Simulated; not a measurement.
# Zn3In2O6: a In vacancy, part 2 of 4

Aim: put a In vacancy into a supercell of Zn3In2O6, relax it, and see where its spin, its levels and any extra charge sit.

DFT PBE, scalar-relativistic, plane waves, PAW. The steps go on from the part before.

## (3) Relaxing the defect cell

Atoms within 3.2 Å of the site are nudged at random by about 0.03 Å and given small starting moments, so that symmetry and spin can break.

input.yaml: that of step 2 with these lines changed.

```diff
@@ -18,3 +18,2 @@
     - { symbol: Zn, position: [0.065613, 0.131226, 0.393678] }
-    - { symbol: In, position: [0.500348, 0.000696, 0.002089] }
     - { symbol: In, position: [0.000348, 0.500696, 0.002089] }
@@ -42,10 +41,12 @@
     - { symbol: O, position: [0.40521, 0.81042, 0.43126] }
-    - { symbol: O, position: [0.654488, 0.308976, 0.926929] }
-    - { symbol: O, position: [0.154488, 0.808976, 0.926929] }
-    - { symbol: O, position: [0.654488, 0.808976, 0.926929] }
+    - { symbol: O, position: [0.6544015303, 0.3055847208, 0.9273489848], spin: 0.5 }
+    - { symbol: O, position: [0.1419831975, 0.8045038066, 0.9268034832], spin: 0.5 }
+    - { symbol: O, position: [0.654654721, 0.8107970679, 0.9263792284], spin: 0.5 }
     - { symbol: O, position: [0.154488, 0.308976, 0.926929] }
     - { symbol: O, position: [0.845661, 0.691322, 0.073966] }
-    - { symbol: O, position: [0.345661, 0.191322, 0.073966] }
-    - { symbol: O, position: [0.845661, 0.191322, 0.073966] }
-    - { symbol: O, position: [0.345661, 0.691322, 0.073966] }
+    - { symbol: O, position: [0.3428922519, 0.1979738056, 0.0731521602], spin: 0.5 }
+    - { symbol: O, position: [0.8478945368, 0.1971232551, 0.0765700166], spin: 0.5 }
+    - { symbol: O, position: [0.3404870287, 0.6904868598, 0.0710072607], spin: 0.5 }
+magnetization:
+  spin_polarized: true
 basis:
@@ -63,5 +64,10 @@
   stress: false
-  eigenvalues: true
+  eigenvalues: false
   bader: false
-  write_density: true
+  write_density: false
   volumetric_format: npy
+  populations: true
+relax:
+  adjacent_minimum: "off"
+  max_steps: 30
+  f_tol: 0.05
```

On the command line:

```sh
> dft run input.yaml --threads 4 --pin off --max-ram 10240MiB --backend cpu --events-out ev --progress --plain --runs-dir out
```

The program printed:

```text
settings of this run that can trade accuracy for cost: output.eigenvalues: false. Do not mix this run's numbers with those of runs without the same settings; the input reference describes each key
Warning: RAYON_NUM_THREADS=4 ignored (pool sized by the plan → 4); use --threads N
Engine: dft, aarch64-unknown-linux-gnu
Pseudopotentials: kind: paw
Pseudopotential: Zn, paw, valence charge 12, recommended cutoff 420 eV (normal), Zn.paw
Pseudopotential: In, paw, valence charge 13, recommended cutoff 420 eV (normal), In.paw
Pseudopotential: O, paw, valence charge 6, recommended cutoff 420 eV (normal), O.paw
Functional definition: PBE
  parameter kappa = 0.804
  parameter beta = 0.06672455060314922
  exchange = pbe_x(kappa = kappa, mu = beta*pi^2/3)
  correlation = pbe_c(beta = beta)
Crystal: 43 atoms, lattice volume = 586.213 Å³
Basis set: ecut = 420 eV, 11459 PW (Γ), exchange–correlation on 96×96×192 points (8 copies of the dense FFT grid, shifted against one another)
Bands: 234, of which v1, the nominal top of the filled ones, is band 190 counted from 1 (189 counted from 0)
Symmetry: 1 space group operations
Space group: P1 (ITA 1), of the structure as read, at distance tolerance 8.4e-5 Å
Magnetic group: BNS 1.1 (UNI 1), of the structure as read, at distance tolerance 8.4e-5 Å
k-points: 4
Non-local potential: Zn, projectors of the file, l = 0: 2, l = 1: 2, l = 2: 3, l = 3: 1
Non-local potential: In, projectors of the file, l = 0: 2, l = 1: 2, l = 2: 2, l = 3: 2
Non-local potential: O, projectors of the file, l = 0: 2, l = 1: 2, l = 2: 1
PAW form: soft (Blöchl's): semilocal exchange-correlation on the pseudo side does not see the compensation charge
PAW one-centre angular grid: Zn, 590 points (default); XC on 64 Gauss nodes
PAW one-centre angular grid: In, 590 points (default); XC on 64 Gauss nodes
PAW one-centre angular grid: O, 110 points (default); XC on 64 Gauss nodes
Initial density: superposition of atomic densities (chi_scale 0.1, normalization cell, long waves 54 % of neutral atoms (reshape's long-wave potential 1.54 eV rms, cloud 2.08 Å wide))
Starting moments: Σ|m| = 3 μB on 6 of 43 sites
Initial wavefunctions: pseudopotential atomic-orbital guess
Functional: x = pbe(κ = 0.804, μ = 0.2195149727645171), c = pbe(β = 0.06672455060314922)
SCF iter   1: F=—  HF=-92635.495357 eV  |F-HF|=—  |Δ(HF+E_count)|=         —  Δρ=4.88e-2 (↑4.50e-2 ↓4.88e-2)  dr2=3.66e1  dr2_m=5.81e-1  M=3.500 μB ∫|m|=3.807 μB  β_m=1.00  ethr=3.10e-3  ⟨swp⟩=5.5  Hψ=6641  notcnv=0  defer=49
preconditioner: auto → Resta (q_TF=auto, 2.537 Å⁻¹)  ε∞=5.2  [insulator: Δε(μ)=0.140 eV  Ē_g=14.520 eV  σ=0.050 eV  W_gap=0.95  n_scr=156 (ndim 8)  ℏωp=29.9 eV  f_vac=0.026  D(μ)=1.12/eV (n_scr^D=2)  ε∞_Penn≈5.2]
spin=Collinear: Resta preconditioning applied to the charge; magnetization (m = ρ↑ − ρ↓) channel mixes plain (no charge-response kernel on spin).
SCF iter   2: F=—  HF=-92628.654032 eV  |F-HF|=—  |Δ(HF+E_count)|=    6.84e0  Δρ=2.62e-2 (↑2.54e-2 ↓2.62e-2)  dr2=1.06e1  dr2_m=6.94e-2  M=3.000 μB ∫|m|=3.446 μB  β_m=0.30  ethr=3.10e-3  ⟨swp⟩=2.0  Hψ=3242  notcnv=0  defer=312
SCF iter   3: F=—  HF=-92626.110275 eV  |F-HF|=—  |Δ(HF+E_count)|=    2.54e0  Δρ=1.21e-2 (↑1.06e-2 ↓1.21e-2)  dr2=2.57e0  dr2_m=5.47e-2  M=3.000 μB ∫|m|=3.416 μB  β_m=0.30  ethr=2.81e-3  ⟨swp⟩=2.8  Hψ=3116  notcnv=0  defer=300
SCF iter   4: F=—  HF=-92625.536621 eV  |F-HF|=—  |Δ(HF+E_count)|=   5.74e-1  Δρ=1.21e-2 (↑4.97e-3 ↓1.21e-2)  dr2=1.55e0  dr2_m=1.63e-1  M=3.000 μB ∫|m|=3.412 μB  β_m=0.30  ethr=6.79e-4  ⟨swp⟩=3.0  Hψ=3514  notcnv=0  defer=300
SCF iter   5: F=—  HF=-92625.440543 eV  |F-HF|=—  |Δ(HF+E_count)|=   9.61e-2  Δρ=4.38e-3 (↑3.39e-3 ↓4.38e-3)  dr2=2.26e-1  dr2_m=2.32e-2  M=3.000 μB ∫|m|=3.403 μB  β_m=0.30  ethr=4.09e-4  ⟨swp⟩=2.0  Hψ=1837  notcnv=0  defer=300
SCF iter   6: F=—  HF=-92625.562136 eV  |F-HF|=—  |Δ(HF+E_count)|=   1.22e-1  Δρ=3.87e-3 (↑2.58e-3 ↓3.87e-3)  dr2=1.63e-1  dr2_m=1.81e-2  M=3.000 μB ∫|m|=3.400 μB  β_m=0.30  ethr=5.95e-5  ⟨swp⟩=2.0  Hψ=2932  notcnv=0  defer=300
Mixer restart at iter 6: flushing history
spin-set hold released at iteration 6 (site moments contracting): the magnetisation degrees of freedom join the quasi-Newton model from the next iteration; the mixer history was flushed
SCF iter   7: F=—  HF=-92625.573510 eV  |F-HF|=—  |Δ(HF+E_count)|=   1.14e-2  Δρ=3.93e-3 (↑1.87e-3 ↓3.93e-3)  dr2=1.49e-1  dr2_m=1.88e-2  M=3.000 μB ∫|m|=3.399 μB  β_m=0.30  ethr=4.30e-5  ⟨swp⟩=2.0  Hψ=2926  notcnv=0  defer=300
SCF iter   8: F=—  HF=-92625.576756 eV  |F-HF|=—  |Δ(HF+E_count)|=   3.25e-3  Δρ=2.48e-3 (↑1.53e-3 ↓2.48e-3)  dr2=5.84e-2  dr2_m=7.68e-3  M=3.000 μB ∫|m|=3.398 μB  β_m=0.34  ethr=3.94e-5  ⟨swp⟩=2.0  Hψ=2279  notcnv=0  defer=300
SCF iter   9: F=—  HF=-92625.590686 eV  |F-HF|=—  |Δ(HF+E_count)|=   1.39e-2  Δρ=9.11e-4 (↑8.52e-4 ↓9.11e-4)  dr2=1.80e-2  dr2_m=9.39e-4  M=3.000 μB ∫|m|=3.398 μB  β_m=0.32  ethr=1.54e-5  ⟨swp⟩=1.9  Hψ=1840  notcnv=0  defer=300
SCF iter  10: F=—  HF=-92625.594274 eV  |F-HF|=—  |Δ(HF+E_count)|=   3.59e-3  Δρ=5.23e-4 (↑2.91e-4 ↓5.23e-4)  dr2=3.46e-3  dr2_m=3.59e-4  M=3.000 μB ∫|m|=3.397 μB  β_m=0.42  ethr=4.74e-6  ⟨swp⟩=2.0  Hψ=2094  notcnv=0  defer=300
SCF iter  11: F=—  HF=-92625.596186 eV  |F-HF|=—  |Δ(HF+E_count)|=   1.91e-3  Δρ=5.40e-4 (↑1.94e-4 ↓5.40e-4)  dr2=3.25e-3  dr2_m=3.25e-4  M=3.000 μB ∫|m|=3.396 μB  β_m=0.47  ethr=9.14e-7  ⟨swp⟩=2.0  Hψ=2386  notcnv=0  defer=300
SCF iter  12: F=—  HF=-92625.597408 eV  |F-HF|=—  |Δ(HF+E_count)|=   1.22e-3  Δρ=2.41e-4 (↑1.22e-4 ↓2.41e-4)  dr2=8.60e-4  dr2_m=5.09e-5  M=3.000 μB ∫|m|=3.396 μB  β_m=0.46  ethr=8.57e-7  ⟨swp⟩=2.0  Hψ=2608  notcnv=0  defer=300
SCF iter  13: F=—  HF=-92625.597737 eV  |F-HF|=—  |Δ(HF+E_count)|=   3.30e-4  Δρ=2.09e-4 (↑6.17e-5 ↓2.09e-4)  dr2=5.65e-4  dr2_m=4.33e-5  M=3.000 μB ∫|m|=3.396 μB  β_m=0.40  ethr=2.27e-7  ⟨swp⟩=2.0  Hψ=2957  notcnv=0  defer=300
SCF iter  14: F=—  HF=-92625.597759 eV  |F-HF|=—  |Δ(HF+E_count)|=   2.17e-5  Δρ=6.36e-5 (↑3.77e-5 ↓6.36e-5)  dr2=5.42e-5  dr2_m=4.16e-6  M=3.000 μB ∫|m|=3.396 μB  β_m=0.48  ethr=1.65e-8  ⟨swp⟩=2.0  Hψ=5131  notcnv=0
SCF iter  15: F=-92625.597777 eV  HF=-92625.597775 eV  |F-HF|=2.03e-6  |Δ(HF+E_count)|=   1.59e-5  Δρ=3.62e-5 (↑1.86e-5 ↓3.62e-5)  dr2=1.48e-5  dr2_m=1.46e-6  M=3.000 μB ∫|m|=3.396 μB  ethr=1.43e-8  ⟨swp⟩=3.0  Hψ=4417  notcnv=0
SCF 1 converged in 15 iterations: F = -92625.597777 eV  dr2 = 1.48e-5
relax step   1: F+E_penalty+E_count = -92625.59777674 eV  Δ(F+E_penalty+E_count) = +0.000e0 eV  max|allowed force component| = 1.110e0 eV/Å  Δτ_max = 0.0000 Å  (15 SCF iters, dr2 threshold 6.25e-5 eV, accepted)
[... from here on, the SCF cycles and remarks between the steps are left out ...]
relax step   2: F+E_penalty+E_count = -92626.27415719 eV  Δ(F+E_penalty+E_count) = -6.764e-1 eV  max|allowed force component| = 5.256e-1 eV/Å  Δτ_max = 0.1963 Å  (11 SCF iters, dr2 threshold 7.70e-5 eV, accepted)
relax step   3: F+E_penalty+E_count = -92626.38079855 eV  Δ(F+E_penalty+E_count) = -1.066e-1 eV  max|allowed force component| = 2.793e-1 eV/Å  Δτ_max = 0.0812 Å  (11 SCF iters, dr2 threshold 1.73e-5 eV, accepted)
relax step   4: F+E_penalty+E_count = -92626.38609017 eV  Δ(F+E_penalty+E_count) = -5.292e-3 eV  max|allowed force component| = 1.905e-1 eV/Å  Δτ_max = 0.1478 Å  (14 SCF iters, dr2 threshold 1.75e-5 eV, accepted)
relax step   5: F+E_penalty+E_count = -92626.40083275 eV  Δ(F+E_penalty+E_count) = -1.474e-2 eV  max|allowed force component| = 5.719e-2 eV/Å  Δτ_max = 0.0504 Å  (12 SCF iters, dr2 threshold 1.02e-5 eV, accepted)
relax step   6: F+E_penalty+E_count = -92626.41339718 eV  Δ(F+E_penalty+E_count) = -1.256e-2 eV  max|allowed force component| = 5.554e-2 eV/Å  Δτ_max = 0.1611 Å  (15 SCF iters, accepted)
relax step   7: F+E_penalty+E_count = -92626.41787497 eV  Δ(F+E_penalty+E_count) = -4.478e-3 eV  max|allowed force component| = 1.600e-1 eV/Å  Δτ_max = 0.1912 Å  (14 SCF iters, accepted)
relax step   8: F+E_penalty+E_count = -92626.42150600 eV  Δ(F+E_penalty+E_count) = -3.631e-3 eV  max|allowed force component| = 7.874e-2 eV/Å  Δτ_max = 0.0379 Å  (8 SCF iters, dr2 threshold 2.41e-5 eV, accepted)
relax step   9: F+E_penalty+E_count = -92626.42498847 eV  Δ(F+E_penalty+E_count) = -3.482e-3 eV  max|allowed force component| = 1.359e-2 eV/Å  Δτ_max = 0.0594 Å  (15 SCF iters, accepted)
SCF converged after 15 iterations
Magnetization: 2.9970 μB (190.9985 up, 188.0015 down)
Absolute magnetization: 3.3418 μB (∫|ρ↑−ρ↓|, with the PAW one-centre terms)
Spin contamination: 0.0167 ħ² per cell (⟨S²⟩ above its minimum at these occupations)
Per-site moments (μB) at R_I (Å): [(0.01906789338364742, 0.8000506862952954), (0.021690900026084092, 0.7917952312182309), (0.021842307953215945, 0.7913881319544683), (0.0023178234674755267, 0.7947477160809315), (0.00812320459529956, 0.8088174265187875), (0.02766157036393472, 0.7981828265267265), (0.027758435189003478, 0.7981748125767344), (0.029353948295816775, 0.7970446632976014), (0.003917770043471894, 0.8208889295881384), (0.003583333672743496, 0.819784166416228), (0.003570544793469424, 0.8202916293202853), (0.003243703332387068, 0.8231711624639462), (-0.0028965195380769326, 0.9023454845659897), (-0.0028853984222283907, 0.9022256453972166), (-0.002868854065908364, 0.9033814284898675), (-6.140164967875573e-6, 0.8275245011927247), (-7.081253463859874e-6, 0.8274590102894079), (-5.936171281884555e-6, 0.8271904495195922), (-0.00010805965994051705, 0.8246537843605203), (0.01394511843605652, 0.8630069391795446), (0.016412562572426105, 0.8485358930817221), (0.016506966103076566, 0.8478552452534764), (0.04137813839540206, 0.8440896615016762), (0.06845355753222977, 0.8208889295881384), (0.041890936407792734, 0.819784166416228), (0.04176780667663048, 0.8202916293202853), (0.03893890282556274, 0.8231711624639462), (0.0008459507480143633, 0.8281558369057719), (0.0005978301614147336, 0.8246537843605203), (0.0005847117271586059, 0.8249200717265852), (-0.00043526603938549185, 0.82930380453741), (0.005145538959781076, 0.8392993729415187), (0.007696164602375313, 0.8381696037162827), (0.007661678558968928, 0.8388231116706867), (0.006676918614322827, 0.8420967368535905), (0.3810919106315336, 0.8000506862952954), (0.3655933048417061, 0.7917952312182309), (0.36515189058454717, 0.7913881319544683), (-0.0004343570270636236, 0.7947477160809315), (0.00887800812624695, 0.8088174265187875), (0.3635090042131116, 0.7981828265267265), (0.36450501774347216, 0.7981748125767344), (0.3875024436784781, 0.7970446632976014)]
Free energy (F): -92626.424988 eV
Harris-Foulkes:  -92626.424988 eV  (|F-HF|=4.47e-9)
Internal energy: -92626.413515 eV  (E = F + TS)
E sigma→0 (E₀):  -92626.419252 eV
Entropy (-TS):   -0.011474 eV (-0.267 meV/atom)
Fermi energy:    6.373809 eV
--- Per-component energies (eV) ---
  E_band       = -148.299990
  E_kinetic    = 7455.569526
  E_local      = -39518.006723  (includes V_loc(G=0)·N_el)
  E_nonlocal   = 11187.354242
  E_hartree    = 16074.730728
  E_xc         = -4886.255090
  E_vxc        = -3531.898722  (∫ρ·V_xc dr)
  E_paw        = -54903.875648  (= ΣΔE_a)
  E_vpaw       = -7890.830109  (= ΣTr[D̂ρ^β])
  E_aug_tail   = 0.053511  (compensation charges beyond the density's cutoff)
  E_ewald      = -28035.984061
  E_smearing   = -0.011474  (= −TS)
  E_closure    = 0.000000  (closes the sum)
  Σ components = -92626.424988   (vs F -92626.424988, Δ=0.00e0)
--- Forces (eV/Å), atoms counted from 1 ---
  atom   1  Zn     0.00043311     0.00833296    -0.00425016
  atom   2  Zn     0.00043990     0.00156205    -0.00048982
  atom   3  Zn     0.00005743     0.00193769     0.00033872
  atom   4  Zn     0.00004555    -0.00550292     0.00773092
  atom   5  Zn    -0.00023145    -0.00416102    -0.00299722
  atom   6  Zn     0.00480959     0.00048796     0.00521282
  atom   7  Zn    -0.00441593     0.00049750     0.00654137
  atom   8  Zn    -0.00015942    -0.00799011    -0.01354622
  atom   9  Zn     0.00002751    -0.00207268     0.01155814
  atom  10  Zn     0.00326744     0.00483602    -0.00881567
  atom  11  Zn    -0.00361210     0.00473152    -0.00756721
  atom  12  Zn    -0.00010897    -0.00621308    -0.01175201
  atom  13  In     0.00448042     0.00312132    -0.00513032
  atom  14  In    -0.00408842     0.00226381    -0.00464708
  atom  15  In    -0.00079115     0.00608054     0.00517259
  atom  16  In    -0.00003415     0.00225925    -0.00896876
  atom  17  In    -0.00128110     0.00604217     0.00701098
  atom  18  In     0.00089296     0.00632077     0.00614080
  atom  19  In    -0.00033394    -0.00794680     0.00653605
  atom  20  O      0.00013870     0.00647302     0.00300842
  atom  21  O     -0.00582120    -0.00543361     0.00095865
  atom  22  O      0.00520127    -0.00521217     0.00148593
  atom  23  O     -0.00048501    -0.00474762     0.00275922
  atom  24  O      0.00032917     0.01166131     0.00054525
  atom  25  O      0.00415376     0.00209831     0.01175017
  atom  26  O     -0.00418833     0.00163163     0.01150300
  atom  27  O     -0.00034890     0.00785310    -0.00430528
  atom  28  O      0.00045347    -0.00454575    -0.00055319
  atom  29  O     -0.00412500    -0.00217736     0.00871898
  atom  30  O      0.00408800    -0.00213760     0.00810854
  atom  31  O     -0.00009864    -0.00920035     0.00572131
  atom  32  O     -0.00037086     0.00499802    -0.01083509
  atom  33  O     -0.00635405    -0.00227998    -0.00684933
  atom  34  O      0.00657915    -0.00114491    -0.00561063
  atom  35  O      0.00116323     0.00401703    -0.00802194
  atom  36  O     -0.00014120    -0.00333664    -0.00097703
  atom  37  O     -0.00085894    -0.00061284    -0.00037073
  atom  38  O      0.00113188    -0.00101063    -0.00067252
  atom  39  O      0.00011380    -0.00736830     0.00006447
  atom  40  O      0.00041641    -0.01358834     0.00119464
  atom  41  O     -0.00363982     0.00674909     0.00426725
  atom  42  O      0.00321618     0.00599912     0.00321612
  atom  43  O      0.00005385    -0.00323150    -0.01315641
  max |Σ_I F_I| component: 4.00e-5 eV/Å
--- Relaxed structure (9 steps of the walk, 9 accepted, 0 SCFs on fresh bases) ---
  F+E_penalty+E_count = -92626.42498847 eV   max|allowed force component| = 1.359e-2 eV/Å
  atoms:
    - { symbol: Zn, position: [0.6317927866639641, 0.2644189825182223, 0.7805106027849982] }
    - { symbol: Zn, position: [0.13403875126887987, 0.7625633479826772, 0.7874113775443216] }
    - { symbol: Zn, position: [0.6275459963868979, 0.7629051150765822, 0.7877127878779943] }
    - { symbol: Zn, position: [0.13207463955853394, 0.2652657174969663, 0.7878044427967792] }
    - { symbol: Zn, position: [0.8686083091631925, 0.738226988192944, 0.2163271985788845] }
    - { symbol: Zn, position: [0.36762671581778295, 0.23937375530511393, 0.21526698640448916] }
    - { symbol: Zn, position: [0.8707008131087066, 0.23925075799122775, 0.21520000905046235] }
    - { symbol: Zn, position: [0.36795216111470724, 0.7367231842108755, 0.21423003148927205] }
    - { symbol: Zn, position: [0.5647149895314845, 0.13051351709105607, 0.3905674249376323] }
    - { symbol: Zn, position: [0.06441903028167834, 0.6335566310690072, 0.39592608532717716] }
    - { symbol: Zn, position: [0.5681911824503738, 0.6335442010808394, 0.39619802118474934] }
    - { symbol: Zn, position: [0.06452901887211526, 0.12982588266150297, 0.39746401001706927] }
    - { symbol: In, position: [-0.0027833692601100216, 0.4972288199677384, 0.0003113269136221724] }
    - { symbol: In, position: [0.49921021985280195, 0.4971944557882317, 0.00035506408362990046] }
    - { symbol: In, position: [-0.001066168014590059, -0.001481171930890534, 0.0018913641206011196] }
    - { symbol: In, position: [0.931968558039995, 0.8651900686441645, 0.5908144805405513] }
    - { symbol: In, position: [0.43062812151414226, 0.3629646979871345, 0.5882672030787718] }
    - { symbol: In, position: [0.9311765883962508, 0.3628469652145492, 0.5881493972385426] }
    - { symbol: In, position: [0.431910271271071, 0.8647994199392106, 0.5887384852789153] }
    - { symbol: O, position: [0.9579124303439618, 0.9174527328996558, 0.7427653150436754] }
    - { symbol: O, position: [0.4505359761024155, 0.41900458472544083, 0.7421270182798976] }
    - { symbol: O, position: [0.9672404037382045, 0.4186044512486935, 0.7421228018360003] }
    - { symbol: O, position: [0.4549527434087474, 0.9106234696710933, 0.7460536497089807] }
    - { symbol: O, position: [0.5409876391442727, 0.08286245312381325, 0.25005532389785606] }
    - { symbol: O, position: [0.04269204728726391, 0.5853960066476083, 0.25560858798107233] }
    - { symbol: O, position: [0.5418376415704702, 0.5855176226511156, 0.25579333379130037] }
    - { symbol: O, position: [0.04206055008691213, 0.085129437084258, 0.25656410760751447] }
    - { symbol: O, position: [0.6011591309349515, 0.2034336729192276, 0.6077585635751499] }
    - { symbol: O, position: [0.09718709866201651, 0.69451330573588, 0.5800056032137204] }
    - { symbol: O, position: [0.5959873111848819, 0.6940337579692621, 0.5786578782268066] }
    - { symbol: O, position: [0.09463479276214527, 0.19029838827696408, 0.569622212086878] }
    - { symbol: O, position: [0.9037913711151735, 0.8080761802726688, 0.431566248230946] }
    - { symbol: O, position: [0.4110228945301828, 0.30879552722892695, 0.43171354028607406] }
    - { symbol: O, position: [0.8969466940378445, 0.30916449185279793, 0.431744188607442] }
    - { symbol: O, position: [0.40828671235101843, 0.8181460750986963, 0.43238509781066153] }
    - { symbol: O, position: [0.6753919262451255, 0.3516384190611416, 0.9163028241074147] }
    - { symbol: O, position: [0.1110129893507879, 0.7853455506070847, 0.9215784093268892] }
    - { symbol: O, position: [0.673379819260708, 0.7855633756254239, 0.9218011840288464] }
    - { symbol: O, position: [0.15212411668962084, 0.30496886263958234, 0.9238214519635628] }
    - { symbol: O, position: [0.8438699909768987, 0.6884819948364811, 0.07788933785343953] }
    - { symbol: O, position: [0.32630111396008743, 0.2118477513141354, 0.07951182145977033] }
    - { symbol: O, position: [0.8847476838810557, 0.21180837628170607, 0.07945805492630337] }
    - { symbol: O, position: [0.324304572557377, 0.6494376917411924, 0.07897028080133944] }
--- Löwdin populations: 43 sites ---
  site symbol       q [e]    m [muB]
     0     Zn     10.5316     0.0104
     1     Zn     10.5295     0.0127
     2     Zn     10.5293     0.0128
     3     Zn     10.5472     0.0008
     4     Zn     10.5677     0.0043
     5     Zn     10.5464     0.0168
     6     Zn     10.5463     0.0168
     7     Zn     10.5441     0.0178
     8     Zn     10.5669     0.0022
     9     Zn     10.5641     0.0019
    10     Zn     10.5640     0.0019
    11     Zn     10.5641     0.0016
    12     In     11.8738    -0.0378
    13     In     11.8739    -0.0378
    14     In     11.8743    -0.0370
    15     In     11.9150    -0.0015
    16     In     11.9152    -0.0016
    17     In     11.9152    -0.0016
    18     In     11.9116    -0.0019
    19      O      7.0428     0.0158
    20      O      7.0575     0.0189
    21      O      7.0582     0.0190
    22      O      7.0554     0.0466
    23      O      7.1832     0.0780
    24      O      7.1948     0.0490
    25      O      7.1945     0.0489
    26      O      7.1925     0.0455
    27      O      6.7908     0.0009
    28      O      6.7913     0.0006
    29      O      6.7913     0.0006
    30      O      6.7930    -0.0004
    31      O      7.0977     0.0062
    32      O      7.0801     0.0089
    33      O      7.0793     0.0088
    34      O      7.0778     0.0077
    35      O      6.7318     0.4601
    36      O      6.7428     0.4434
    37      O      6.7431     0.4430
    38      O      6.8781     0.0005
    39      O      6.8700     0.0112
    40      O      6.7449     0.4387
    41      O      6.7444     0.4399
    42      O      6.7346     0.4678
  spilling = 0.006465 (of n_electrons = 379.000000)
settings of this run that can trade accuracy for cost: output.eigenvalues: false. Do not mix this run's numbers with those of runs without the same settings; the input reference describes each key
```

Run time: 3.5 min. Hardware: 4 threads of Arm Neoverse V2, shared host; peak memory 2.9 GiB.

| step | energy from step 1 (eV) | largest force component (eV/Å) |
| --- | --- | --- |
| 1 | 0.000 | 1.110 |
| 2 | -0.676 | 0.526 |
| 3 | -0.783 | 0.279 |
| 4 | -0.788 | 0.190 |
| 5 | -0.803 | 0.057 |
| 6 | -0.816 | 0.056 |
| 7 | -0.820 | 0.160 |
| 8 | -0.824 | 0.079 |
| 9 | -0.827 | 0.014 |

(Continued in part 3 of 4.)
